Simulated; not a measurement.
# AuCF: one candidate of a structure search

Where does this trial cell of AuCF go when cell and atoms are let free?

Computed with an electronic-structure code (DFT PBE, scalar-relativistic, plane waves, PAW, unless a step's input says otherwise).

1 further run of the same task is left out (it didn't finish).

### Step 1. The structure to begin with

Symmetry: P4/mmm, No. 123, tetragonal system. The conventional cell has a = 3.104 Å, b = 3.104 Å, c = 4.268 Å, α = 90.00°, β = 90.00°, γ = 90.00°. C (site symmetry 4/mmm) has 4 Au at 2.20 Å as nearest neighbours. Au (site symmetry 4/mmm) has 2 F at 2.13 Å and 4 C at 2.20 Å as nearest neighbours. F (site symmetry 4/mmm) has 2 Au at 2.13 Å as nearest neighbours.

Coordinates:

```cif
data_structure
_symmetry_space_group_name_H-M 'P 1'
_symmetry_Int_Tables_number 1
_cell_length_a 3.1044
_cell_length_b 3.1044
_cell_length_c 4.2679
_cell_angle_alpha 90.000
_cell_angle_beta 90.000
_cell_angle_gamma 90.000
_cell_volume 41.13
loop_
_atom_site_label
_atom_site_type_symbol
_atom_site_fract_x
_atom_site_fract_y
_atom_site_fract_z
_atom_site_occupancy
C1 C 0.50000 0.50000 0.00000 1
Au1 Au 0.00000 0.00000 0.00000 1
F1 F 0.00000 0.00000 0.50000 1
```

The cell is invented: species swapped into a database cell of TiOF (P4/mmm, No. 123), with Au on the Ti sites and C on the O sites. Lengths come from tabulated atomic sizes and are only a guess.

### Step 2. A first look at the guess

Contents of input.yaml:

```yaml
crystal:
  lattice:
    - [3.10444744, 0.0, 0.0]
    - [0.0, 3.10444744, 0.0]
    - [0.0, 0.0, 4.26788163]
  atoms:
    - { symbol: C, position: [0.5, 0.5, 0.0] }
    - { symbol: Au, position: [0.0, 0.0, 0.0] }
    - { symbol: F, position: [0.0, 0.0, 0.5] }
basis:
  ecutwfc: 420
kpoints:
  mp_grid: { grid: [6, 6, 4] }
hamiltonian:
  xc: pbe
scf:
  occupations: { method: gaussian, width: 0.1 }
  lower_state_search: "off"
output:
  forces: true
  stress: true
  eigenvalues: true
```

Started as:

```
$ dft run input.yaml --threads 1 --pin off --max-ram 2048MiB --backend cpu --events-out ev --progress --plain --runs-dir out
```

The program printed, cut to the lines that bear on the results:

```text
[...]
SCF converged after 7 iterations
Free energy (F): -14202.597633 eV
[...]
E sigma→0 (E₀):  -14202.594267 eV
Entropy (-TS):   -0.006732 eV (-2.244 meV/atom)
Fermi energy:    9.892819 eV
[...]
--- Forces (eV/Å), atoms counted from 1 ---
  atom   1  C     -0.00000000    -0.00000000    -0.00000000
  atom   2  Au    -0.00000000     0.00000000     0.00000000
  atom   3  F      0.00000000     0.00000000     0.00000000
[...]
--- Stress (GPa, compression-positive) ---
       -3.908604       0.000000      -0.000000
        0.000000      -3.908604      -0.000000
       -0.000000      -0.000000      18.191024
  P = ⅓ Tr σ = 3.4579 GPa (34.579 kbar)
--- Band table (eV; the first three rows and the last of 30) ---
  k-point 0: bands = ["-96.7596", "-48.2061", "-48.2061", "-48.0193", "-12.8724", "-2.8717", "3.5744", "4.2376", "5.2852", "5.6605", "5.6605", "6.6527", "6.6527", "6.7240", "9.1849", "9.3827", "9.3827", "15.0817", "18.4837"]
[...]
```

Run time: 1.4 s. Hardware: 1 thread of Arm Neoverse V2, shared host; peak memory 0.29 GiB.

Read-out: pressure 3.5 GPa, largest force 0.00 eV/Å, gap on this mesh none (metal). The relaxation goes to the converged mesh at once.

### Step 3. Spin check on a coarse mesh

Edit input.yaml of step 2 so:

```diff
@@ -7,3 +7,3 @@
     - { symbol: C, position: [0.5, 0.5, 0.0] }
-    - { symbol: Au, position: [0.0, 0.0, 0.0] }
+    - { symbol: Au, position: [0.0, 0.0, 0.0], spin: 1.0 }
     - { symbol: F, position: [0.0, 0.0, 0.5] }
@@ -22 +22,4 @@
   eigenvalues: true
+  populations: true
+magnetization:
+  spin_polarized: true
```

Started as:

```
$ dft run input.yaml --threads 1 --pin off --max-ram 2048MiB --backend cpu --events-out ev --progress --plain --runs-dir out
```

The program printed, cut to the lines that bear on the results:

```text
[...]
SCF converged after 19 iterations
Magnetization: -0.0000 μB (15.0000 up, 15.0000 down)
Absolute magnetization: 0.0000 μB (∫|ρ↑−ρ↓|, with the PAW one-centre terms)
Spin contamination: 0.0000 ħ² per cell (⟨S²⟩ above its minimum at these occupations)
Per-site moments (μB) at R_I (Å): [(-1.0710354734994504e-5, 0.9055100326227522), (1.2775489154567192e-6, 0.8802505861874999), (8.679684438369953e-7, 0.8802505861874999)]
Free energy (F): -14202.597633 eV
[...]
E sigma→0 (E₀):  -14202.594267 eV
Entropy (-TS):   -0.006732 eV (-2.244 meV/atom)
Fermi energy:    9.892836 eV
[...]
--- Forces (eV/Å), atoms counted from 1 ---
  atom   1  C     -0.00000000    -0.00000000    -0.00000000
  atom   2  Au    -0.00000000     0.00000000     0.00000000
  atom   3  F      0.00000000     0.00000000     0.00000000
[...]
--- Stress (GPa, compression-positive) ---
       -3.908781       0.000000      -0.000000
        0.000000      -3.908781      -0.000000
       -0.000000      -0.000000      18.190679
  P = ⅓ Tr σ = 3.4577 GPa (34.577 kbar)
--- Band table (eV; the first three rows and the last of 60) ---
  k-point 0 ↑: bands = ["-96.7595", "-48.2061", "-48.2061", "-48.0192", "-12.8724", "-2.8717", "3.5744", "4.2376", "5.2852", "5.6605", "5.6605", "6.6526", "6.6526", "6.7241", "9.1849", "9.3827", "9.3827", "15.0817", "18.4837", "22.8383"]
[...]
--- Löwdin populations: 3 sites ---
  site symbol       q [e]    m [muB]
     0      C      4.6441    -0.0000
     1     Au     17.6535     0.0000
     2      F      7.5546     0.0000
  spilling = 0.004925 (of n_electrons = 30.000000)
```

It took 5.9 s on 1 thread of Arm Neoverse V2, shared host; peak memory 0.3 GiB.

By site:

```
atom  Löwdin electrons
  C1              4.64
 Au2             17.65
  F3              7.55
```

The same cell is solved with trial moments on Au. The largest site moment that stays is 0.00 μB and the cell's total 0.00 μB. The workflow keeps spin only above 0.25 μB on a site, so the next run goes without spin.

[end of part 1 of 2]
